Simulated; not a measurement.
# CH9NSiSn: one molecule under many settings, part 2 of 2

Gaussian basis; the settings change from run to run. Earlier steps stand in the parts before.

## Step 8: CAM-B3LYP/def2-mTZVP

Options: multiplicity 3, restricted open-shell orbitals, coordinates scaled by 0.92, a grid of angular degree 11, D3(BJ) with three-body dispersion.

in.yaml reads:

```yaml
crystal:
  periodic: [false, false, false]
  atoms:
    - {symbol: C, position_ang: [-0.907550, 1.486097, -0.895084]}
    - {symbol: Sn, position_ang: [0.090557, -0.162991, -1.257038]}
    - {symbol: N, position_ang: [0.079252, -1.179755, 0.311874]}
    - {symbol: Si, position_ang: [0.661062, -0.749002, 1.708703]}
    - {symbol: H, position_ang: [-1.852478, 1.259091, -0.648402]}
    - {symbol: H, position_ang: [-0.476972, 1.973090, -0.131251]}
    - {symbol: H, position_ang: [-0.909449, 2.081445, -1.702500]}
    - {symbol: H, position_ang: [-0.596113, -1.077774, -2.337087]}
    - {symbol: H, position_ang: [1.583510, 0.149673, -1.653399]}
    - {symbol: H, position_ang: [-0.191321, -2.060564, 0.201020]}
    - {symbol: H, position_ang: [0.998808, 0.575306, 1.599053]}
    - {symbol: H, position_ang: [-0.244353, -0.883239, 2.731178]}
    - {symbol: H, position_ang: [1.783813, -1.443578, 2.086455]}
basis:
  gaussian: {orbitals: def2-mTZVP, final_grid: {core_spheres: 5, valence_spheres: 4, degree: 11}}
magnetization: {spin_polarized: false, initial_magnetization: 2}
hamiltonian: {xc: {name: CAM-B3LYP}, dispersion: d3bjatm}
```

Command:

```sh
> dft run in.yaml --threads 4 --pin off --events-out ev --progress --plain --max-ram 10444MiB
```

What it wrote:

```text
Functional definition: CAM-B3LYP
  name "CAM-B3LYP"
  cite "Yanai, Tew & Handy, Chem. Phys. Lett. 393, 51 (2004) doi:10.1016/j.cplett.2004.06.011"
  cite "Iikura, Tsuneda, Yanai & Hirao, J. Chem. Phys. 115, 3540 (2001) doi:10.1063/1.1383587"
  cite "Becke, Phys. Rev. A 38, 3098 (1988) doi:10.1103/PhysRevA.38.3098"
  cite "Lee, Yang & Parr, Phys. Rev. B 37, 785 (1988) doi:10.1103/PhysRevB.37.785"
  cite "Vosko, Wilk & Nusair, Can. J. Phys. 58, 1200 (1980) doi:10.1139/p80-159"
  parameter alpha = 0.19
  parameter beta = 0.46
  parameter omega = 0.33/bohr
  parameter ac = 0.81
  # Exact exchange under (alpha + beta erf(omega r))/r, Becke's under what is left of 1/r.
  exchange = (1 - alpha - beta)*b88_x + beta*b88_x_sr(omega) + alpha*exact_x + beta*exact_x_lr(omega)
  correlation = (1 - ac)*vwn5_c + ac*lyp_c
1271 factors; integrals over basis functions are off by at most 9.0e-4 eV
408 factors; integrals over basis functions are off by at most 7.0e-6 eV
mean field evaluation 1: about -16357.1209 eV, gradient 8.3e1 eV
mean field evaluation 2: about -16357.1079 eV, gradient 8.3e1 eV
mean field evaluation 4: about -16369.8390 eV, gradient 2.8e1 eV
mean field evaluation 8: about -16373.3657 eV, gradient 2.0e0 eV
mean field evaluation 16: about -16373.3902 eV, gradient 6.5e-3 eV
mean field evaluation 32: about -16360.0716 eV, gradient 7.7e1 eV
mean field evaluation 64: about -16368.5018 eV, gradient 6.4e0 eV
mean field evaluation 96: about -16373.3773 eV, gradient 1.1e0 eV
mean field -16373.39020348 eV, -601.7109916955 hartree, gradient 7.1e-5 eV, S^2 2.000000; 4 other end points of the search recorded, 0 dependent functions left out
reference -16373.39037694 eV, -601.7109980701 hartree; 30, 28 occupied and 93, 95 virtual orbitals, 1271 factors
Total energy: -16373.66470014 eV, -601.7210792616 hartree
```

It took 11 s on 4 threads of Arm Neoverse V1, shared host; peak memory 0.56 GiB.

## Step 9: B3LYP/def2-mTZVP

Options: a grid of angular degree 11, finite nuclei, a point charge of 2.00 e beside it, D4 dispersion.

in.yaml reads:

```yaml
crystal:
  periodic: [false, false, false]
  atoms:
    - {symbol: C, position_ang: [-0.986468, 1.615322, -0.972917]}
    - {symbol: Sn, position_ang: [0.098432, -0.177164, -1.366346]}
    - {symbol: N, position_ang: [0.086143, -1.282342, 0.338994]}
    - {symbol: Si, position_ang: [0.718546, -0.814132, 1.857286]}
    - {symbol: H, position_ang: [-2.013563, 1.368578, -0.704785]}
    - {symbol: H, position_ang: [-0.518448, 2.144664, -0.142664]}
    - {symbol: H, position_ang: [-0.988531, 2.262440, -1.850543]}
    - {symbol: H, position_ang: [-0.647949, -1.171494, -2.540312]}
    - {symbol: H, position_ang: [1.721207, 0.162688, -1.797173]}
    - {symbol: H, position_ang: [-0.207957, -2.239743, 0.218500]}
    - {symbol: H, position_ang: [1.085661, 0.625333, 1.738101]}
    - {symbol: H, position_ang: [-0.265601, -0.960043, 2.968671]}
    - {symbol: H, position_ang: [1.938928, -1.569106, 2.267886]}
basis:
  gaussian: {orbitals: def2-mTZVP, final_grid: {core_spheres: 5, valence_spheres: 4, degree: 11}, nuclear_model: gaussian, point_charges: [{charge: 2.00, position_ang: [6.482, -0.691, -0.433]}]}
hamiltonian: {xc: {name: B3LYP}, dispersion: d4}
output: {forces: true}
```

The command is unchanged.

What it wrote:

```text
Functional definition: B3LYP
  name "B3LYP"
  cite "Stephens, Devlin, Chabalowski & Frisch, J. Phys. Chem. 98, 11623 (1994) doi:10.1021/j100096a001"
  cite "Becke, Phys. Rev. A 38, 3098 (1988) doi:10.1103/PhysRevA.38.3098"
  cite "Lee, Yang & Parr, Phys. Rev. B 37, 785 (1988) doi:10.1103/PhysRevB.37.785"
  cite "Vosko, Wilk & Nusair, Can. J. Phys. 58, 1200 (1980) doi:10.1139/p80-159"
  parameter a0 = 0.2
  parameter ax = 0.72
  parameter ac = 0.81
  exchange = (1 - a0 - ax)*slater_x + ax*b88_x + a0*exact_x
  correlation = (1 - ac)*vwn_rpa_c + ac*lyp_c
1270 factors; integrals over basis functions are off by at most 1.0e-3 eV
mean field evaluation 1: about -16372.0724 eV, gradient 8.6e1 eV
mean field evaluation 2: about -16338.4210 eV, gradient 1.3e2 eV
mean field evaluation 4: about -16386.3699 eV, gradient 1.3e1 eV
mean field evaluation 8: about -16386.8682 eV, gradient 7.6e-1 eV
mean field evaluation 16: about -16386.8698 eV, gradient 6.5e-5 eV
mean field -16386.86975797 eV, -602.2063561860 hartree, gradient 6.5e-5 eV, S^2 0.000000; 0 other end points of the search recorded, 0 dependent functions left out
the calculation of the forces begins
reference -16386.87017327 eV, -602.2063714482 hartree; 29, 29 occupied and 94, 94 virtual orbitals, 1270 factors
Total energy: -16387.33589798 eV, -602.2234865154 hartree
Atom 0 at    -0.986468     1.615322    -0.972917 Å, force     0.005686     0.382157     0.000033 eV/Å
Atom 1 at     0.098432    -0.177164    -1.366346 Å, force    -0.813590     0.129389    -0.339405 eV/Å
Atom 2 at     0.086143    -1.282342     0.338994 Å, force     0.655455    -0.236038     0.053259 eV/Å
Atom 3 at     0.718546    -0.814132     1.857286 Å, force    -0.693047     0.056245     0.469562 eV/Å
Atom 4 at    -2.013563     1.368578    -0.704785 Å, force     0.018498    -0.028238     0.019119 eV/Å
Atom 5 at    -0.518448     2.144664    -0.142664 Å, force    -0.049038     0.095184    -0.058584 eV/Å
Atom 6 at    -0.988531     2.262440    -1.850543 Å, force    -0.039661    -0.089545     0.079704 eV/Å
Atom 7 at    -0.647949    -1.171494    -2.540312 Å, force     0.095593    -0.132538    -0.140641 eV/Å
Atom 8 at     1.721207     0.162688    -1.797173 Å, force     0.570641    -0.042401     0.013997 eV/Å
Atom 9 at    -0.207957    -2.239743     0.218500 Å, force    -0.233320    -0.112808    -0.003009 eV/Å
Atom 10 at     1.085661     0.625333     1.738101 Å, force     0.165870    -0.050423     0.009719 eV/Å
Atom 11 at    -0.265601    -0.960043     2.968671 Å, force     0.212886     0.004847    -0.073731 eV/Å
Atom 12 at     1.938928    -1.569106     2.267886 Å, force     0.270269     0.019330    -0.048717 eV/Å
Dipole moment:    -0.685471     0.073205    -0.199734 e Å
```

Wall time 1.6 s (4 threads of Arm Neoverse V1, shared host).

Largest force 0.891 eV/Å, dipole 3.45 D.

## Step 10: B2PLYP/def2-mTZVPP

Options: a grid of angular degree 23, high accuracy.

in.yaml: that of step 9 with these lines changed.

```diff
@@ -17,4 +17,4 @@
 basis:
-  gaussian: {orbitals: def2-mTZVP, final_grid: {core_spheres: 5, valence_spheres: 4, degree: 11}, nuclear_model: gaussian, point_charges: [{charge: 2.00, position_ang: [6.482, -0.691, -0.433]}]}
-hamiltonian: {xc: {name: B3LYP}, dispersion: d4}
-output: {forces: true}
+  gaussian: {orbitals: def2-mTZVPP, final_grid: {core_spheres: 8, valence_spheres: 7, degree: 23}}
+hamiltonian: {xc: {name: B2PLYP}}
+accuracy: high
```

Launched as before.

What it wrote:

```text
Functional definition: B2PLYP
  name "B2PLYP"
  cite "Grimme, J. Chem. Phys. 124, 034108 (2006) doi:10.1063/1.2148954"
  cite "Becke, Phys. Rev. A 38, 3098 (1988) doi:10.1103/PhysRevA.38.3098"
  cite "Lee, Yang & Parr, Phys. Rev. B 37, 785 (1988) doi:10.1103/PhysRevB.37.785"
  parameter a = 0.53
  parameter c = 0.27
  exchange = (1 - a)*b88_x + a*exact_x
  correlation = (1 - c)*lyp_c + c*(mp2_os + mp2_ss)
3359 factors; integrals over basis functions are off by at most 2.0e-8 eV
mean field evaluation 1: about -16357.6382 eV, gradient 6.1e1 eV
mean field evaluation 2: about -16357.6872 eV, gradient 6.1e1 eV
mean field evaluation 4: about -16364.9034 eV, gradient 7.7e0 eV
mean field evaluation 8: about -16365.0364 eV, gradient 2.5e-1 eV
mean field evaluation 16: about -16365.0366 eV, gradient 3.5e-5 eV
mean field -16365.03664124 eV, -601.4040039454 hartree, gradient 7.0e-8 eV, S^2 0.000000; 0 other end points of the search recorded, 0 dependent functions left out
11 core orbitals not correlated: weight in the atoms' cores, before any rotation towards them, 1.000 or more for the frozen orbitals, at most 0.000 for the correlated occupied ones
reference -16365.03667540 eV, -601.4040052008 hartree; 18, 18 occupied and 122, 122 virtual orbitals, 3359 factors
second order -20.49525873 eV of doubles, -0.00000000 eV of singles
Total energy: -16370.57039526 eV, -601.6073656547 hartree
```

Run time: 5.5 s. Hardware: 4 threads of Arm Neoverse V1, shared host; peak memory 0.75 GiB.

## Step 11: The runs in one table

```csv
level,charge,multiplicity,geometry,functions,energy (eV),time
LC-wPBE/def2-TZVPP,0,1,relaxed,280,-16381.737,6 s
MP2/ANO-RCC-VTZP,0,1,relaxed,288,-178570.386,54 s
B97/def2-TZVPP,0,1,shaken,280,-16380.956,28 s
B97/def2-SVP,0,1,relaxed,117,-16377.022,4.1 s
B2GP-PLYP/def2-TZVP,0,1,relaxed,203,-16369.759,12 s
PBE-QIDH/def2-TZVP,-1,2,shaken,203,-16368.365,15 s
CAM-B3LYP/def2-mTZVP,0,3,scaled,123,-16373.665,11 s
B3LYP/def2-mTZVP,0,1,"relaxed, point charge",123,-16387.336,1.6 s
B2PLYP/def2-mTZVPP,0,1,relaxed,151,-16370.570,5.5 s
```

## Step 12: Outcome

What follows sums up all 2 parts.

```
                                         quantity                    value
                                             runs                        9
                                         quickest  B3LYP/def2-mTZVP, 1.6 s
                                          slowest   MP2/ANO-RCC-VTZP, 54 s
spread of total energies, same state and geometry              162200.6 eV
                  dipole, same state and geometry           1.44 to 1.47 D
```

What this shows: MP2/ANO-RCC-VTZP took 35 times as long as B3LYP/def2-mTZVP. The jobs differ in tasks and options as well as level. Total energies at one charge and spin differ by 162201 eV between levels, so only differences within one level mean anything. Some of these runs are scalar-relativistic and others not, which shifts the totals of all-electron atoms past neon by several eV an atom and more; core potentials, where a basis has them, take the core out of the total altogether. At the PBE0-D4/def2-TZVP geometry and in the same state, the sound runs without point charges leave forces up to 0.53 eV/Å (MP2/ANO-RCC-VTZP), against 10.5 eV/Å where the atoms were moved. At that geometry and state the dipole changes by 2 % between the lowest and highest value.
